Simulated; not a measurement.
# Au: single points about a listed cell, part 2 of 2

How do energy, forces, pressure and gap of Au change under further strains and shifts, swapped elements, distortions that keep the symmetry, other functionals? Each case is one self-consistent run.

DFT PBEsol, scalar-relativistic, plane waves, PAW. Earlier steps stand in the parts before.

**7. A change within the space group**

The COD cell was measured well above room temperature, so it is larger than a cold one.

The change: strain xx, yy, zz, yz, xz, xy = +3.5, +3.5, +3.5, +0.0, +0.0, +0.0 %.

Contents of input.yaml:

```yaml
crystal:
  lattice:
    - [0.0, 2.11778797, 2.11778797]
    - [2.11778797, 0.0, 2.11778797]
    - [2.11778797, 2.11778797, 0.0]
  atoms:
    - { symbol: Au, position: [0.0, 0.0, 0.0] }
basis:
  ecutwfc: 420
kpoints:
  mp_grid: { grid: [18, 18, 18] }
hamiltonian:
  xc: pbesol
scf:
  occupations: { method: gaussian, width: 0.1 }
output:
  forces: true
  stress: true
  eigenvalues: true
  populations: true
```

Launch:

```sh
> dft run input.yaml --threads 1 --pin off --max-ram 1331MiB --backend cpu --events-out ev --progress --plain --runs-dir out
```

Standard output (excerpt; [...] marks lines left out):

```text
Warning: RAYON_NUM_THREADS=1 ignored (pool sized by the plan → 1); use --threads N
[...]
Pseudopotentials: kind: paw
Pseudopotential: Au, paw, valence charge 19, recommended cutoff 420 eV (normal), Au.paw
Functional definition: PBEsol
[...]
Crystal: 1 atoms, lattice volume = 18.997 Å³
Basis set: ecut = 420 eV, 339 PW (Γ), exchange–correlation on 48×48×48 points (8 copies of the dense FFT grid, shifted against one another)
Bands: 14, of which v1, the nominal top of the filled ones, is band 10 counted from 1 (9 counted from 0)
Symmetry: 48 space group operations
Space group: Fm-3m (ITA 225), of the structure as read, at distance tolerance 2.7e-5 Å
k-points: 195 of 5832
[...]
SCF iter   1: F=—  HF=-13007.005335 eV  |F-HF|=—  |Δ(HF+E_count)|=         —  Δρ=6.51e-3  dr2=8.07e-3  ethr=1.77e-3  ⟨swp⟩=4.7  Hψ=13754  notcnv=0
[...]
SCF iter   6: F=-13007.003077 eV  HF=-13007.003077 eV  |F-HF|=1.93e-10  |Δ(HF+E_count)|=  5.46e-11  Δρ=1.19e-6  dr2=2.41e-10  ethr=1.03e-11  ⟨swp⟩=2.4  Hψ=9089  notcnv=0
[...]
SCF converged after 6 iterations
Free energy (F): -13007.003077 eV
[...]
E sigma→0 (E₀):  -13007.002438 eV
Entropy (-TS):   -0.001278 eV (-1.278 meV/atom)
Fermi energy:    17.528001 eV
[...]
--- Forces (eV/Å), atoms counted from 1 ---
  atom   1  Au    -0.00000000    -0.00000000     0.00000000
[...]
--- Stress (GPa, compression-positive) ---
      -13.991753      -0.000000       0.000000
       -0.000000     -13.991753       0.000000
        0.000000       0.000000     -13.991753
  P = ⅓ Tr σ = -13.9918 GPa (-139.918 kbar)
--- Band table (eV; the first three rows and the last of 195) ---
  k-point 0: bands = ["-87.5164", "-38.8437", "-38.8437", "-38.8437", "8.7674", "13.4692", "13.4692", "13.4692", "14.7361", "14.7361", "32.1125", "35.4968", "35.4968", "35.4968"]
[...]
--- Löwdin populations: 1 site ---
  site symbol       q [e]
     0     Au     18.8471
  spilling = 0.008049 (of n_electrons = 19.000000)
```

Wall time 7.8 s (1 thread of an x86-64 CPU, shared host); peak memory 0.35 GiB.

By site:

| atom | Löwdin electrons |
| --- | --- |
| Au1 | 18.85 |

The Löwdin counts miss 0.15 of the 19 electrons, which the atomic orbitals do not span, so they are no charges.

**8. A change within the space group**

What differs from the listed cell: strain xx, yy, zz, yz, xz, xy = +1.3, +1.3, +1.3, +0.0, +0.0, +0.0 %.

Edit input.yaml of step 7 so:

```diff
@@ -2,5 +2,5 @@
   lattice:
-    - [0.0, 2.11778797, 2.11778797]
-    - [2.11778797, 0.0, 2.11778797]
-    - [2.11778797, 2.11778797, 0.0]
+    - [0.0, 2.07147785, 2.07147785]
+    - [2.07147785, 0.0, 2.07147785]
+    - [2.07147785, 2.07147785, 0.0]
   atoms:
```

Launch:

```sh
> dft run input.yaml --threads 1 --pin off --max-ram 1331MiB --backend cpu --events-out ev --progress --plain --runs-dir out
```

Standard output (excerpt; [...] marks lines left out):

```text
Warning: RAYON_NUM_THREADS=1 ignored (pool sized by the plan → 1); use --threads N
[...]
[... 3 set-up lines as earlier in the session ...]
[...]
Crystal: 1 atoms, lattice volume = 17.778 Å³
Basis set: ecut = 420 eV, 331 PW (Γ), exchange–correlation on 40×40×40 points (8 copies of the dense FFT grid, shifted against one another)
Bands: 14, of which v1, the nominal top of the filled ones, is band 10 counted from 1 (9 counted from 0)
[... 2 set-up lines as earlier in the session ...]
k-points: 195 of 5832
[...]
SCF iter   1: F=—  HF=-13007.085950 eV  |F-HF|=—  |Δ(HF+E_count)|=         —  Δρ=6.25e-3  dr2=6.58e-3  ethr=1.77e-3  ⟨swp⟩=4.7  Hψ=13673  notcnv=0
[...]
SCF iter   6: F=-13007.084143 eV  HF=-13007.084143 eV  |F-HF|=1.26e-10  |Δ(HF+E_count)|=  1.26e-10  Δρ=9.87e-7  dr2=1.51e-10  ethr=6.06e-12  ⟨swp⟩=2.2  Hψ=9061  notcnv=0
[...]
SCF converged after 6 iterations
Free energy (F): -13007.084143 eV
[...]
E sigma→0 (E₀):  -13007.083472 eV
Entropy (-TS):   -0.001341 eV (-1.341 meV/atom)
Fermi energy:    19.256162 eV
[...]
--- Forces (eV/Å), atoms counted from 1 ---
  atom   1  Au     0.00000000     0.00000000     0.00000000
[...]
--- Stress (GPa, compression-positive) ---
       -6.690903       0.000000       0.000000
        0.000000      -6.690903      -0.000000
       -0.000000       0.000000      -6.690903
  P = ⅓ Tr σ = -6.6909 GPa (-66.909 kbar)
--- Band table (eV; the first three rows and the last of 195) ---
  k-point 0: bands = ["-86.0356", "-37.3466", "-37.3466", "-37.3466", "9.8099", "14.8464", "14.8464", "14.8464", "16.2720", "16.2720", "33.7677", "37.5269", "37.5269", "37.5269"]
[...]
--- Löwdin populations: 1 site ---
  site symbol       q [e]
     0     Au     18.8374
  spilling = 0.008556 (of n_electrons = 19.000000)
```

It took 6.8 s on 1 thread of an x86-64 CPU, shared host; peak memory 0.34 GiB.

By site:

| atom | Löwdin electrons |
| --- | --- |
| Au1 | 18.84 |

The Löwdin counts miss 0.16 of the 19 electrons, which the atomic orbitals do not span, so they are no charges.

**9. Another functional, on a distorted cell: r2SCAN**

Against the listed cell: strain xx, yy, zz, yz, xz, xy = +1.9, +1.9, +1.9, +0.0, +0.0, +0.0 %.

Contents of input.yaml:

```yaml
crystal:
  lattice:
    - [0.0, 2.08424177, 2.08424177]
    - [2.08424177, 0.0, 2.08424177]
    - [2.08424177, 2.08424177, 0.0]
  atoms:
    - { symbol: Au, position: [0.0, 0.0, 0.0] }
basis:
  ecutwfc: 500
kpoints:
  mp_grid: { grid: [18, 18, 18] }
hamiltonian:
  xc: r2scan
scf:
  occupations: { method: gaussian, width: 0.1 }
output:
  forces: true
  stress: true
  eigenvalues: true
  populations: true
```

Launch:

```sh
> dft run input.yaml --threads 1 --pin off --max-ram 1331MiB --backend cpu --events-out ev --progress --plain --runs-dir out
```

Standard output (excerpt; [...] marks lines left out):

```text
Warning: RAYON_NUM_THREADS=1 ignored (pool sized by the plan → 1); use --threads N
[...]
[... 1 set-up line as earlier in the session ...]
Pseudopotential: Au, paw, valence charge 19, recommended cutoff 500 eV (meta_gga), Au.paw
Functional definition: r2SCAN
[...]
Crystal: 1 atoms, lattice volume = 18.108 Å³
Basis set: ecut = 500 eV, 459 PW (Γ), exchange–correlation on 96×96×96 points (64 copies of the dense FFT grid, shifted against one another)
Bands: 14, of which v1, the nominal top of the filled ones, is band 10 counted from 1 (9 counted from 0)
[... 2 set-up lines as earlier in the session ...]
k-points: 195 of 5832
[...]
SCF iter   1: F=—  HF=-13163.509684 eV  |F-HF|=—  |Δ(HF+E_count)|=         —  Δρ=1.47e-2  dr2=4.09e-2  dr2_τ=2.71e-3  ethr=1.77e-3  ⟨swp⟩=4.8  Hψ=14126  notcnv=0
[...]
SCF iter   6: F=-13163.501314 eV  HF=-13163.501314 eV  |F-HF|=3.13e-10  |Δ(HF+E_count)|=   5.10e-8  Δρ=1.88e-6  dr2=5.58e-10  dr2_τ=2.05e-11  ethr=3.77e-10  ⟨swp⟩=3.7  Hψ=10365  notcnv=0
[...]
SCF converged after 6 iterations
Free energy (F): -13163.501314 eV
[...]
E sigma→0 (E₀):  -13163.500740 eV
Entropy (-TS):   -0.001148 eV (-1.148 meV/atom)
Fermi energy:    18.815382 eV
[...]
--- Forces (eV/Å), atoms counted from 1 ---
  atom   1  Au    -0.00000000     0.00000000     0.00000000
[...]
--- Stress (GPa, compression-positive) ---
       -4.527741       0.000000       0.000000
        0.000000      -4.527741      -0.000000
        0.000000      -0.000000      -4.527741
  P = ⅓ Tr σ = -4.5277 GPa (-45.277 kbar)
--- Band table (eV; the first three rows and the last of 195) ---
  k-point 0: bands = ["-88.5604", "-39.3426", "-39.3426", "-39.3426", "9.4289", "14.2255", "14.2255", "14.2255", "15.6008", "15.6008", "34.0766", "37.8240", "37.8240", "37.8240"]
[...]
--- Löwdin populations: 1 site ---
  site symbol       q [e]
     0     Au     18.8584
  spilling = 0.007451 (of n_electrons = 19.000000)
```

Run time: 14 s. Hardware: 1 thread of an x86-64 CPU, shared host; peak memory 0.4 GiB.

By site:

| atom | Löwdin electrons |
| --- | --- |
| Au1 | 18.86 |

**10. A distortion that keeps the symmetry**

What differs from the listed cell: strain xx, yy, zz, yz, xz, xy = -1.2, -1.2, -1.2, +0.0, +0.0, +0.0 %.

Contents of input.yaml:

```yaml
crystal:
  lattice:
    - [0.0, 2.021260825, 2.021260825]
    - [2.021260825, 0.0, 2.021260825]
    - [2.021260825, 2.021260825, 0.0]
  atoms:
    - { symbol: Au, position: [0.0, 0.0, 0.0] }
basis:
  ecutwfc: 420
kpoints:
  mp_grid: { grid: [18, 18, 18] }
hamiltonian:
  xc: pbesol
scf:
  occupations: { method: gaussian, width: 0.1 }
output:
  forces: true
  stress: true
  eigenvalues: true
```

Launch:

```sh
> dft run input.yaml --threads 1 --pin off --max-ram 1331MiB --backend cpu --events-out ev --progress --plain --runs-dir out
```

Standard output (excerpt; [...] marks lines left out):

```text
Warning: RAYON_NUM_THREADS=1 ignored (pool sized by the plan → 1); use --threads N
[...]
[... 3 set-up lines as earlier in the session ...]
[...]
Crystal: 1 atoms, lattice volume = 16.516 Å³
Basis set: ecut = 420 eV, 331 PW (Γ), exchange–correlation on 40×40×40 points (8 copies of the dense FFT grid, shifted against one another)
Bands: 14, of which v1, the nominal top of the filled ones, is band 10 counted from 1 (9 counted from 0)
[... 2 set-up lines as earlier in the session ...]
k-points: 195 of 5832
[...]
SCF iter   1: F=—  HF=-13007.093273 eV  |F-HF|=—  |Δ(HF+E_count)|=         —  Δρ=6.12e-3  dr2=5.53e-3  ethr=1.77e-3  ⟨swp⟩=4.7  Hψ=13725  notcnv=0
[...]
SCF iter   6: F=-13007.091692 eV  HF=-13007.091692 eV  |F-HF|=4.73e-11  |Δ(HF+E_count)|=  3.80e-10  Δρ=6.79e-7  dr2=6.38e-11  ethr=1.53e-11  ⟨swp⟩=2.9  Hψ=8895  notcnv=0
[...]
SCF converged after 6 iterations
Free energy (F): -13007.091692 eV
[...]
E sigma→0 (E₀):  -13007.090952 eV
Entropy (-TS):   -0.001481 eV (-1.481 meV/atom)
Fermi energy:    21.323815 eV
[...]
--- Forces (eV/Å), atoms counted from 1 ---
  atom   1  Au    -0.00000000    -0.00000000    -0.00000000
[...]
--- Stress (GPa, compression-positive) ---
        5.799008       0.000000       0.000000
       -0.000000       5.799008      -0.000000
        0.000000       0.000000       5.799008
  P = ⅓ Tr σ = 5.7990 GPa (57.990 kbar)
--- Band table (eV; the first three rows and the last of 195) ---
  k-point 0: bands = ["-84.2664", "-35.5556", "-35.5556", "-35.5556", "11.0629", "16.4800", "16.4800", "16.4800", "18.1024", "18.1024", "35.6999", "39.8740", "39.8740", "39.8740"]
[...]
```

It took 5 s on 1 thread of an x86-64 CPU, shared host; peak memory 0.33 GiB.

**11. All points side by side**

What follows sums up all 2 parts.

| step | case | energy (meV/atom) | pressure (GPa) | largest force (eV/Å) | gap on the mesh (eV) |
| --- | --- | --- | --- | --- | --- |
| 2 | a distortion that keeps the symmetry | +0.0 | -4.3 | 0.00 | 0.00 |
| 4 | substitution of an element, cell strained: Au → Os | n/a | -60.7 | 0.00 | 0.00 |
| 5 | another functional, on a distorted cell: PBE | n/a | 37.3 | 0.00 | 0.00 |
| 6 | a change within a subgroup | +99.9* | -13.7 | 0.00 | 0.00 |
| 7 | a change within the space group | +91.3 | -14.0 | 0.00 | 0.00 |
| 8 | a change within the space group | +10.3 | -6.7 | 0.00 | 0.00 |
| 9 | another functional, on a distorted cell: r2SCAN | n/a | -4.5 | 0.00 | 0.00 |
| 10 | a distortion that keeps the symmetry | +2.8 | 5.8 | 0.00 | 0.00 |

Energies are counted from step 2, with the smearing taken to zero; a star marks another k mesh, which can shift energies by itself, so starred rows don't rank against the others. Other atoms or functionals have another zero of energy (n/a). A gap of 0.00 means none on the mesh at this level.

What this shows: The distorted cells of the listed formula and level show no gap on the mesh. The runs treat Au, Os without spin-orbit coupling.
